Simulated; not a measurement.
# AlFH₃NTe: a short trajectory

What does AlFH₃NTe do in its first 30 fs at constant energy, with the temperature set to 1500 K?

Program: an electronic-structure code, Gaussian basis. Level of theory: r2SCAN/def2-SVP. These are calculated values, not measurements.

## Step 1: The relaxed structure

The geometry comes from an earlier relaxation with PBE0-D4 in a triple-zeta def2 set; it is a stationary point, not always the lowest conformer. Te takes the def2 core potential; no spin-orbit term is included.

SMILES `[NH2][Al]([F])[TeH]`, 7 atoms, charge 0, spin multiplicity 1.

Atoms are counted from 1 here; the program's logs count them from 0.

Bond lengths: N1–Al2 1.754 Å, N1–H5 1.007 Å, N1–H6 1.006 Å, Al2–F3 1.648 Å, Al2–Te4 2.519 Å, Te4–H7 1.657 Å. Angles: Al2–N1–H5 124.1°, Al2–N1–H6 125.3°, H5–N1–H6 110.6°, N1–Al2–F3 118.6°, N1–Al2–Te4 122.3°, F3–Al2–Te4 119.1°, Al2–Te4–H7 88.7°.

## Step 2: Dynamics

File in.yaml:

```yaml
crystal:
  periodic: [false, false, false]
  atoms:
    - {symbol: N, position_ang: [-0.734070, 0.872081, 1.039555]}
    - {symbol: Al, position_ang: [0.355096, -0.038340, 0.008942]}
    - {symbol: F, position_ang: [1.973653, 0.033174, 0.313266]}
    - {symbol: Te, position_ang: [-0.469086, -1.446704, -1.910082]}
    - {symbol: H, position_ang: [-0.434458, 1.438300, 1.816689]}
    - {symbol: H, position_ang: [-1.734790, 0.906511, 0.940514]}
    - {symbol: H, position_ang: [1.104954, -1.832923, -2.254484]}
basis:
  gaussian: {orbitals: def2-SVP}
hamiltonian: {xc: {name: r2SCAN}}
md: {timestep: 1 fs, n_steps: 30, ensemble: nve, temperature: 1500, initial_velocities: maxwell_boltzmann, seed: 219}
```

Started as:

```bash
$ dft run in.yaml --threads 2 --pin off --events-out ev --progress --plain --max-ram 4352MiB
```

Log:

```text
Functional definition: r2SCAN
  name "r2SCAN"
  cite "Furness, Kaplan, Ning, Perdew & Sun, J. Phys. Chem. Lett. 11, 8208 (2020) doi:10.1021/acs.jpclett.0c02405"
  cite "Furness, Kaplan, Ning, Perdew & Sun, J. Phys. Chem. Lett. 11, 9248 (2020) doi:10.1021/acs.jpclett.0c03077"
  parent r2scan
  parameter k0 = 0.174
  parameter k1 = 0.065
  parameter a1 = 4.9479
  exchange = r2scan_x(k0 = k0, k1 = k1, a1 = a1)
  correlation = r2scan_c
1007 factors; their error is unknown
mean field evaluation 1: about -18135.7240 eV, gradient 6.8e1 eV
mean field evaluation 2: about -18104.4806 eV, gradient 1.2e2 eV
mean field evaluation 4: about -18144.3807 eV, gradient 1.2e1 eV
mean field evaluation 8: about -18144.6199 eV, gradient 1.3e-1 eV
mean field evaluation 16: about -18144.5804 eV, gradient 5.5e-5 eV
mean field -18144.58041658 eV, -666.8010314710 hartree, gradient 5.4e-5 eV, S^2 0.000000; 0 other end points of the search recorded, 0 dependent functions left out
the calculation of the forces begins
reference -18144.58042703 eV, -666.8010318549 hartree; 28, 28 occupied and 59, 59 virtual orbitals, 1007 factors
md step     0: t =     0.00 fs  T =  1500.0 K  F+E_penalty+E_count = -18144.58041658 eV  E_kin = 0.969450 eV  conserved = -18143.61096659 eV  (27 SCF iters)
these checks for a lower state are left out or cut short: starts, cluster_reference, orbital_swaps, neighbouring_geometries, increment
1007 factors; their error is unknown
mean field -18144.53967413 eV, -666.7995342136 hartree, gradient 1.5e-5 eV, S^2 0.000000; 0 other end points of the search recorded, 0 dependent functions left out
the calculation of the forces begins
reference -18144.53968456 eV, -666.7995345967 hartree; 28, 28 occupied and 59, 59 virtual orbitals, 1007 factors
md step     1: t =     1.00 fs  T =  1443.5 K  F+E_penalty+E_count = -18144.53967413 eV  E_kin = 0.932950 eV  conserved = -18143.60672456 eV  (29 SCF iters)
these checks for a lower state are left out or cut short: starts, cluster_reference, orbital_swaps, neighbouring_geometries, increment
1007 factors; their error is unknown
mean field -18144.48893639 eV, -666.7976696360 hartree, gradient 1.5e-5 eV, S^2 0.000000; 0 other end points of the search recorded, 0 dependent functions left out
the calculation of the forces begins
reference -18144.48894680 eV, -666.7976700185 hartree; 28, 28 occupied and 59, 59 virtual orbitals, 1007 factors
md step     2: t =     2.00 fs  T =  1369.3 K  F+E_penalty+E_count = -18144.48893639 eV  E_kin = 0.885011 eV  conserved = -18143.60392582 eV  (29 SCF iters)
[... from here on, the SCF cycles and remarks between the steps are left out ...]
md step     3: t =     3.00 fs  T =  1325.8 K  F+E_penalty+E_count = -18144.46540589 eV  E_kin = 0.856854 eV  conserved = -18143.60855147 eV  (30 SCF iters)
md step     4: t =     4.00 fs  T =  1238.7 K  F+E_penalty+E_count = -18144.41024762 eV  E_kin = 0.800556 eV  conserved = -18143.60969149 eV  (29 SCF iters)
md step     5: t =     5.00 fs  T =  1081.7 K  F+E_penalty+E_count = -18144.30466304 eV  E_kin = 0.699085 eV  conserved = -18143.60557842 eV  (30 SCF iters)
md step     6: t =     6.00 fs  T =   934.0 K  F+E_penalty+E_count = -18144.20604187 eV  E_kin = 0.603646 eV  conserved = -18143.60239545 eV  (30 SCF iters)
md step     7: t =     7.00 fs  T =   865.6 K  F+E_penalty+E_count = -18144.16253713 eV  E_kin = 0.559409 eV  conserved = -18143.60312803 eV  (30 SCF iters)
md step     8: t =     8.00 fs  T =   860.8 K  F+E_penalty+E_count = -18144.16310844 eV  E_kin = 0.556321 eV  conserved = -18143.60678739 eV  (30 SCF iters)
md step     9: t =     9.00 fs  T =   843.3 K  F+E_penalty+E_count = -18144.15381601 eV  E_kin = 0.545032 eV  conserved = -18143.60878449 eV  (29 SCF iters)
md step    10: t =    10.00 fs  T =   780.5 K  F+E_penalty+E_count = -18144.10940148 eV  E_kin = 0.504452 eV  conserved = -18143.60494913 eV  (30 SCF iters)
md step    11: t =    11.00 fs  T =   742.8 K  F+E_penalty+E_count = -18144.08277870 eV  E_kin = 0.480062 eV  conserved = -18143.60271669 eV  (29 SCF iters)
md step    12: t =    12.00 fs  T =   763.3 K  F+E_penalty+E_count = -18144.10107180 eV  E_kin = 0.493348 eV  conserved = -18143.60772418 eV  (30 SCF iters)
md step    13: t =    13.00 fs  T =   756.5 K  F+E_penalty+E_count = -18144.09831228 eV  E_kin = 0.488935 eV  conserved = -18143.60937746 eV  (30 SCF iters)
md step    14: t =    14.00 fs  T =   683.2 K  F+E_penalty+E_count = -18144.04740748 eV  E_kin = 0.441525 eV  conserved = -18143.60588256 eV  (31 SCF iters)
md step    15: t =    15.00 fs  T =   608.1 K  F+E_penalty+E_count = -18143.99605449 eV  E_kin = 0.393031 eV  conserved = -18143.60302351 eV  (30 SCF iters)
md step    16: t =    16.00 fs  T =   593.6 K  F+E_penalty+E_count = -18143.98723052 eV  E_kin = 0.383615 eV  conserved = -18143.60361544 eV  (30 SCF iters)
md step    17: t =    17.00 fs  T =   626.0 K  F+E_penalty+E_count = -18144.01167010 eV  E_kin = 0.404591 eV  conserved = -18143.60707914 eV  (30 SCF iters)
md step    18: t =    18.00 fs  T =   631.3 K  F+E_penalty+E_count = -18144.01759616 eV  E_kin = 0.408010 eV  conserved = -18143.60958581 eV  (29 SCF iters)
md step    19: t =    19.00 fs  T =   567.5 K  F+E_penalty+E_count = -18143.97296017 eV  E_kin = 0.366795 eV  conserved = -18143.60616518 eV  (30 SCF iters)
md step    20: t =    20.00 fs  T =   505.5 K  F+E_penalty+E_count = -18143.92887108 eV  E_kin = 0.326675 eV  conserved = -18143.60219636 eV  (30 SCF iters)
md step    21: t =    21.00 fs  T =   511.9 K  F+E_penalty+E_count = -18143.93722737 eV  E_kin = 0.330820 eV  conserved = -18143.60640767 eV  (30 SCF iters)
md step    22: t =    22.00 fs  T =   515.5 K  F+E_penalty+E_count = -18143.94277878 eV  E_kin = 0.333140 eV  conserved = -18143.60963857 eV  (30 SCF iters)
md step    23: t =    23.00 fs  T =   447.7 K  F+E_penalty+E_count = -18143.89636102 eV  E_kin = 0.289365 eV  conserved = -18143.60699583 eV  (30 SCF iters)
md step    24: t =    24.00 fs  T =   352.8 K  F+E_penalty+E_count = -18143.83157370 eV  E_kin = 0.228038 eV  conserved = -18143.60353619 eV  (30 SCF iters)
md step    25: t =    25.00 fs  T =   304.9 K  F+E_penalty+E_count = -18143.79988950 eV  E_kin = 0.197045 eV  conserved = -18143.60284403 eV  (29 SCF iters)
md step    26: t =    26.00 fs  T =   320.0 K  F+E_penalty+E_count = -18143.81211448 eV  E_kin = 0.206848 eV  conserved = -18143.60526651 eV  (30 SCF iters)
md step    27: t =    27.00 fs  T =   345.9 K  F+E_penalty+E_count = -18143.83180968 eV  E_kin = 0.223548 eV  conserved = -18143.60826165 eV  (29 SCF iters)
md step    28: t =    28.00 fs  T =   327.3 K  F+E_penalty+E_count = -18143.81834231 eV  E_kin = 0.211547 eV  conserved = -18143.60679576 eV  (30 SCF iters)
md step    29: t =    29.00 fs  T =   303.6 K  F+E_penalty+E_count = -18143.79787713 eV  E_kin = 0.196186 eV  conserved = -18143.60169088 eV  (30 SCF iters)
these checks for a lower state are left out or cut short: starts, cluster_reference, orbital_swaps, neighbouring_geometries, increment
1007 factors; their error is unknown
mean field -18143.83941809 eV, -666.7738002789 hartree, gradient 1.3e-5 eV, S^2 0.000000; 0 other end points of the search recorded, 0 dependent functions left out
the calculation of the forces begins
reference -18143.83942884 eV, -666.7738006737 hartree; 28, 28 occupied and 59, 59 virtual orbitals, 1007 factors
1007 factors; their error is unknown
mean field evaluation 256: about -18143.8769 eV, gradient 1.8e-1 eV
mean field -18143.83941809 eV, -666.7738002789 hartree, gradient 1.3e-5 eV, S^2 0.000000; 1 other end points of the search recorded, 0 dependent functions left out
the calculation of the forces begins
reference -18143.83942884 eV, -666.7738006737 hartree; 28, 28 occupied and 59, 59 virtual orbitals, 1007 factors
md step    30: t =    30.00 fs  T =   365.3 K  F+E_penalty+E_count = -18143.83941809 eV  E_kin = 0.236111 eV  conserved = -18143.60330677 eV  (29 SCF iters)
Total energy: -18143.83942884 eV, -666.7738006737 hartree
Atom 0 at    -0.915077     0.893408     1.173850 Å, force     3.010417    -1.193820    -0.955717 eV/Å
Atom 1 at     0.469600     0.111030     0.090984 Å, force    -3.475917     0.010048     0.361831 eV/Å
Atom 2 at     2.083341    -0.046730     0.311238 Å, force     0.757130     0.209207     0.269761 eV/Å
Atom 3 at    -0.485210    -1.475821    -1.938136 Å, force     0.403781     1.019341     1.235108 eV/Å
Atom 4 at    -0.989909     1.699950     1.769649 Å, force     0.709622     0.377743     0.586169 eV/Å
Atom 5 at    -1.740379     0.950424     0.643379 Å, force    -1.660369    -0.275478    -1.220552 eV/Å
Atom 6 at     1.089981    -1.241240    -2.382972 Å, force     0.255336    -0.147040    -0.276600 eV/Å
Dipole moment:    -0.221094     0.436422     0.131455 e Å
```

Run time: 90 s. Hardware: 2 threads of Arm Neoverse V1, shared host.

## Step 3: The trajectory

One row in 2; energies are counted from the first frame:

```tsv
time (fs)	T (K)	potential (meV)	conserved (meV)	N1–Al2 (Å)
0.0	1500	0.0	0.00	1.754
2.0	1369	91.5	7.04	1.719
4.0	1239	170.2	1.28	1.686
6.0	934	374.4	8.57	1.666
8.0	861	417.3	4.18	1.666
10.0	781	471.0	6.02	1.684
12.0	763	479.3	3.24	1.712
14.0	683	533.0	5.08	1.746
16.0	594	593.2	7.35	1.786
18.0	631	562.8	1.38	1.826
20.0	505	651.5	8.77	1.862
22.0	515	637.6	1.33	1.889
24.0	353	748.8	7.43	1.908
26.0	320	768.3	5.70	1.921
28.0	327	762.1	4.17	1.928
30.0	365	741.0	7.66	1.924
```

Positions (Å) and forces (eV/Å) at 30.0 fs:

```xyz
7

N    -0.915    0.893    1.174    3.010   -1.194   -0.956
Al    0.470    0.111    0.091   -3.476    0.010    0.362
F     2.083   -0.047    0.311    0.757    0.209    0.270
Te   -0.485   -1.476   -1.938    0.404    1.019    1.235
H    -0.990    1.700    1.770    0.710    0.378    0.586
H    -1.740    0.950    0.643   -1.660   -0.275   -1.221
H     1.090   -1.241   -2.383    0.255   -0.147   -0.277
```

## Step 4: Results

| quantity | value |
| --- | --- |
| length | 30 steps of 1.0 fs |
| temperature, first and last frame | 1500, 365 K |
| temperature, second half | mean 458 K, from 304 to 631 K |
| swing of the potential | 783 meV |
| largest change of the conserved energy | 9.28 meV |
| range of N1–Al2 | 1.663 to 1.928 Å |

In words: The conserved energy moves by 9.28 meV, 1.2 % of the potential's swing, so the step is short enough for this stretch. N1–Al2 swings most, by 0.26 Å; no bond breaks. A run of 30 fs gives no averages.
